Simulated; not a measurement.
# FeGe2: further runs on a relaxed guess, part 3 of 3

This session takes a relaxed cell of FeGe2 and sets out to see whether it has a gap, which orbitals make up the states near it and how charge is shared and fit an equation of state.

DFT PBE, scalar-relativistic, plane waves, PAW. Earlier steps stand in the parts before.

**4. A run with other settings**

Input file input.yaml:

```yaml
crystal:
  lattice:
    - [-2.9237616726, 2.9237616726, 2.4489722523]
    - [2.9237616726, -2.9237616726, 2.4489722523]
    - [2.9237616726, 2.9237616726, -2.4489722523]
  atoms:
    - { symbol: Fe, position: [0.75, 0.75, 0.0], spin: 1.48 }
    - { symbol: Fe, position: [0.25, 0.25, 0.0], spin: 1.48 }
    - { symbol: Ge, position: [0.1561128151, 0.6561128151, 0.8122256303] }
    - { symbol: Ge, position: [0.3438871849, 0.1561128151, 0.5] }
    - { symbol: Ge, position: [0.6561128151, 0.8438871849, 0.5] }
    - { symbol: Ge, position: [0.8438871849, 0.3438871849, 0.1877743697] }
basis:
  ecutwfc: 420
kpoints:
  mp_grid: { grid: [10, 10, 10] }
hamiltonian:
  xc: pbe
scf:
  occupations: { method: gaussian, width: 0.1 }
  initial_density: { chi_scale: 0.1 }
  mixing: { algorithm: anderson, beta: 0.1, ndim: 2 }
output:
  forces: true
  eigenvalues: true
  stress: true
magnetization:
  spin_polarized: true
```

The run is started by

```bash
> dft run input.yaml --threads 1 --pin off --max-ram 2560MiB --backend cpu --events-out ev --progress --plain --runs-dir out
```

Standard output:

```text
Warning: RAYON_NUM_THREADS=1 ignored (pool sized by the plan → 1); use --threads N
Engine: dft, x86_64-unknown-linux-gnu
Pseudopotentials: kind: paw
Pseudopotential: Fe, paw, valence charge 16, recommended cutoff 420 eV (normal), Fe.paw
Pseudopotential: Ge, paw, valence charge 14, recommended cutoff 420 eV (normal), Ge.paw
Functional definition: PBE
  parameter kappa = 0.804
  parameter beta = 0.06672455060314922
  exchange = pbe_x(kappa = kappa, mu = beta*pi^2/3)
  correlation = pbe_c(beta = beta)
Crystal: 6 atoms, lattice volume = 83.739 Å³
Basis set: ecut = 420 eV, 1609 PW (Γ), exchange–correlation on 72×72×72 points (8 copies of the dense FFT grid, shifted against one another)
Bands: 55, of which v1, the nominal top of the filled ones, is band 44 counted from 1 (43 counted from 0)
Symmetry: 16 space group operations
Space group: I4/mcm (ITA 140), of the structure as read, at distance tolerance 4.4e-5 Å
Magnetic group: BNS 140.541 (UNI 1201), of the structure as read, at distance tolerance 4.4e-5 Å
k-points: 102 of 1000
Non-local potential: Fe, projectors of the file, l = 0: 3, l = 1: 2, l = 2: 3, l = 3: 1
Non-local potential: Ge, projectors of the file, l = 0: 2, l = 1: 2, l = 2: 3, l = 3: 1
PAW form: soft (Blöchl's): semilocal exchange-correlation on the pseudo side does not see the compensation charge
PAW one-centre angular grid: Fe, 590 points (default); XC on 64 Gauss nodes
PAW one-centre angular grid: Ge, 590 points (default); XC on 64 Gauss nodes
Initial density: superposition of atomic densities (chi_scale 0.1, normalization cell)
Starting moments: Σ|m| = 2.96 μB on 2 of 6 sites
Initial wavefunctions: pseudopotential atomic-orbital guess
Functional: x = pbe(κ = 0.804, μ = 0.2195149727645171), c = pbe(β = 0.06672455060314922)
iter 1 solved again at ethr=2.08e-3 eV; its pass at ethr=3.10e-3 eV (dr2=1.83e0 eV) is discarded
SCF iter   1: F=—  HF=-26139.171785 eV  |F-HF|=—  |Δ(HF+E_count)|=         —  Δρ=3.30e-2 (↑2.55e-2 ↓3.30e-2)  dr2=1.84e0  dr2_m=1.33e-1  M=2.459 μB ∫|m|=2.949 μB  β_m=0.40  ethr=2.08e-3  ⟨swp⟩=1.4  Hψ=48099  notcnv=0
Mixer restart at iter 1: flushing history
preconditioner: auto → Kerker (q_TF=auto, 2.751 Å⁻¹)  [metal: Δε(μ)=0.009 eV  Ē_g=18.695 eV  σ=0.100 eV  W_gap=0.05  n_scr=34 (ndim 2)  ℏωp=34.4 eV  f_vac=0.000  D(μ)=2.76/eV (n_scr^D=16)]
spin=Collinear: Kerker preconditioning applied to the charge; magnetization (m = ρ↑ − ρ↓) channel mixes plain (no charge-response kernel on spin).
SCF iter   2: F=—  HF=-26139.158914 eV  |F-HF|=—  |Δ(HF+E_count)|=   1.29e-2  Δρ=2.62e-2 (↑2.00e-2 ↓2.62e-2)  dr2=1.58e0  dr2_m=5.69e-2  M=2.436 μB ∫|m|=2.966 μB  β_m=0.40  ethr=2.08e-3  ⟨swp⟩=1.8  Hψ=11728  notcnv=0  κ⁻¹=1.0e0(r=1)
SCF iter   3: F=—  HF=-26139.410915 eV  |F-HF|=—  |Δ(HF+E_count)|=   2.52e-1  Δρ=1.86e-2 (↑1.60e-2 ↓1.86e-2)  dr2=1.52e0  dr2_m=7.63e-3  M=2.392 μB ∫|m|=2.965 μB  β_m=0.40  ethr=1.79e-3  ⟨swp⟩=1.7  Hψ=11558  notcnv=0  defer=2  κ⁻¹=1.0e0(r=1)
SCF iter   4: F=—  HF=-26139.559622 eV  |F-HF|=—  |Δ(HF+E_count)|=   1.49e-1  Δρ=1.79e-2 (↑1.55e-2 ↓1.79e-2)  dr2=1.50e0  dr2_m=6.83e-3  M=2.383 μB ∫|m|=2.954 μB  β_m=0.40  ethr=1.73e-3  ⟨swp⟩=1.0  Hψ=11526  notcnv=0  defer=1  κ⁻¹=1.0e0(r=1)
SCF iter   5: F=—  HF=-26140.683241 eV  |F-HF|=—  |Δ(HF+E_count)|=    1.12e0  Δρ=1.41e-2 (↑1.24e-2 ↓1.41e-2)  dr2=1.36e0  dr2_m=3.70e-3  M=2.298 μB ∫|m|=2.852 μB  β_m=0.40  ethr=1.70e-3  ⟨swp⟩=2.0  Hψ=13506  notcnv=0  defer=117  κ⁻¹=1.0e0(r=1)
SCF iter   6: F=—  HF=-26140.963976 eV  |F-HF|=—  |Δ(HF+E_count)|=   2.81e-1  Δρ=1.31e-2 (↑1.14e-2 ↓1.31e-2)  dr2=1.25e0  dr2_m=3.30e-3  M=2.264 μB ∫|m|=2.812 μB  β_m=0.40  ethr=1.54e-3  ⟨swp⟩=2.0  Hψ=14288  notcnv=0  defer=533  κ⁻¹=1.0e0(r=1)
SCF iter   7: F=—  HF=-26141.082330 eV  |F-HF|=—  |Δ(HF+E_count)|=   1.18e-1  Δρ=1.12e-2 (↑7.53e-3 ↓1.12e-2)  dr2=6.18e-1  dr2_m=1.05e-2  M=2.017 μB ∫|m|=2.518 μB  β_m=0.40  ethr=1.42e-3  ⟨swp⟩=3.0  Hψ=17181  notcnv=0  defer=755  κ⁻¹=1.0e0(r=1)
SCF iter   8: F=—  HF=-26139.875221 eV  |F-HF|=—  |Δ(HF+E_count)|=    1.21e0  Δρ=1.08e-2 (↑8.17e-3 ↓1.08e-2)  dr2=2.97e-1  dr2_m=6.98e-3  M=1.916 μB ∫|m|=2.390 μB  β_m=0.40  ethr=7.02e-4  ⟨swp⟩=2.3  Hψ=16495  notcnv=0  defer=685  κ⁻¹=1.0e0(r=1)
[... 41 lines left out ...]
SCF iter  49: F=—  HF=-26141.237650 eV  |F-HF|=—  |Δ(HF+E_count)|=   4.30e-5  Δρ=6.57e-5 (↑4.32e-5 ↓6.57e-5)  dr2=1.51e-6  dr2_m=1.77e-6  M=2.269 μB ∫|m|=2.844 μB  β_m=0.40  ethr=3.61e-9  ⟨swp⟩=2.0  Hψ=20353  notcnv=0  defer=691  κ⁻¹=1.0e0(r=1)
SCF iter  50: F=—  HF=-26141.237654 eV  |F-HF|=—  |Δ(HF+E_count)|=   3.37e-6  Δρ=4.86e-5 (↑2.46e-5 ↓4.86e-5)  dr2=1.55e-6  dr2_m=3.68e-7  M=2.270 μB ∫|m|=2.845 μB  β_m=0.40  ethr=1.71e-9  ⟨swp⟩=2.0  Hψ=20274  notcnv=0  defer=691  κ⁻¹=1.0e0(r=1)
SCF iter  51: F=—  HF=-26141.237652 eV  |F-HF|=—  |Δ(HF+E_count)|=   1.84e-6  Δρ=3.55e-5 (↑2.73e-5 ↓3.55e-5)  dr2=1.38e-6  dr2_m=2.48e-8  M=2.270 μB ∫|m|=2.845 μB  β_m=0.40  ethr=1.71e-9  ⟨swp⟩=2.0  Hψ=19949  notcnv=0  defer=691  κ⁻¹=1.0e0(r=1)
SCF iter  52: F=—  HF=-26141.237650 eV  |F-HF|=—  |Δ(HF+E_count)|=   1.50e-6  Δρ=3.06e-5 (↑3.06e-5 ↓2.89e-5)  dr2=1.13e-6  dr2_m=2.03e-9  M=2.270 μB ∫|m|=2.845 μB  β_m=0.40  ethr=1.57e-9  ⟨swp⟩=1.3  Hψ=11375  notcnv=0  defer=691  κ⁻¹=1.0e0(r=1)
SCF iter  53: F=—  HF=-26141.237650 eV  |F-HF|=—  |Δ(HF+E_count)|=   7.87e-7  Δρ=3.20e-5 (↑3.20e-5 ↓2.51e-5)  dr2=9.98e-7  dr2_m=1.63e-8  M=2.270 μB ∫|m|=2.845 μB  β_m=0.40  ethr=1.28e-9  ⟨swp⟩=1.7  Hψ=11639  notcnv=0  defer=691  κ⁻¹=1.0e0(r=1)
SCF iter  54: F=—  HF=-26141.237650 eV  |F-HF|=—  |Δ(HF+E_count)|=   6.34e-7  Δρ=2.94e-5 (↑2.94e-5 ↓2.59e-5)  dr2=9.68e-7  dr2_m=4.74e-9  M=2.270 μB ∫|m|=2.845 μB  β_m=0.40  ethr=1.13e-9  ⟨swp⟩=1.0  Hψ=11220  notcnv=0  defer=691  κ⁻¹=1.0e0(r=1)
SCF iter  55: F=—  HF=-26141.237651 eV  |F-HF|=—  |Δ(HF+E_count)|=   9.78e-7  Δρ=2.60e-5 (↑2.52e-5 ↓2.60e-5)  dr2=9.18e-7  dr2_m=3.91e-10  M=2.270 μB ∫|m|=2.845 μB  β_m=0.40  ethr=1.10e-9  ⟨swp⟩=1.0  Hψ=11220  notcnv=0  defer=691  κ⁻¹=1.0e0(r=1)
SCF iter  56: F=—  HF=-26141.237652 eV  |F-HF|=—  |Δ(HF+E_count)|=   5.16e-7  Δρ=2.49e-5 (↑2.26e-5 ↓2.49e-5)  dr2=8.60e-7  dr2_m=1.32e-9  M=2.270 μB ∫|m|=2.845 μB  β_m=0.40  ethr=1.04e-9  ⟨swp⟩=1.0  Hψ=11220  notcnv=0  defer=691  κ⁻¹=1.0e0(r=1)
SCF iter  57: F=—  HF=-26141.237653 eV  |F-HF|=—  |Δ(HF+E_count)|=   1.05e-6  Δρ=2.15e-5 (↑1.66e-5 ↓2.15e-5)  dr2=7.39e-7  dr2_m=5.24e-9  M=2.270 μB ∫|m|=2.845 μB  β_m=0.40  ethr=9.77e-10  ⟨swp⟩=2.0  Hψ=12523  notcnv=0  defer=691  κ⁻¹=1.0e0(r=1)
SCF iter  58: F=—  HF=-26141.237653 eV  |F-HF|=—  |Δ(HF+E_count)|=   4.91e-7  Δρ=1.83e-5 (↑1.30e-5 ↓1.83e-5)  dr2=6.43e-7  dr2_m=5.76e-9  M=2.270 μB ∫|m|=2.845 μB  β_m=0.40  ethr=8.40e-10  ⟨swp⟩=1.5  Hψ=11529  notcnv=0  defer=691  κ⁻¹=1.0e0(r=1)
Error: SIGTERM received: cancelled by the caller after 58 completed SCF iterations
```

Run time: 6.7 min. Hardware: 1 thread of Intel Xeon at 2.50GHz (Skylake/Cascade Lake), shared host.

Residual by cycle in both runs. The quantity is the density residual dr2, in eV.

```
cycle  this run  step 3
    1      1.84    1.83
    6      1.25   0.115
   11      6.12  1.2e-4
   17    0.0333       -
   22   0.00776       -
   27   0.00642       -
   32   0.00256       -
   37    7.8e-4       -
   42    1.6e-5       -
   48    3.2e-6       -
   53    1.0e-6       -
   58    6.4e-7       -
```

**5. Why it ended so**

The job was cancelled at its limit on wall time, after 58 SCF iterations. What it printed up to there is unfinished.

The size of the job: 6 atoms, 55 bands, 58 SCF cycles over all loops.

Fix: delete scf.mixing.algorithm, scf.mixing.beta and scf.mixing.ndim (the default then holds).

**6. Summary of results**

What follows sums up all 3 parts.

| quantity | value |
| --- | --- |
| gap | none (metal) |
| states at the Fermi level | 2.68 per eV per cell |
| Bader charges | Fe -0.04, Ge +0.02 e |

In words: There is no gap at this level. Of the projected weight within 0.25 eV of the Fermi level, the largest part is Fe 3d (65 %) and Ge 4p (26 %). Bader charges reach 0.0 e, so charge transfer in this metal is small. Other magnetic orders were not searched.
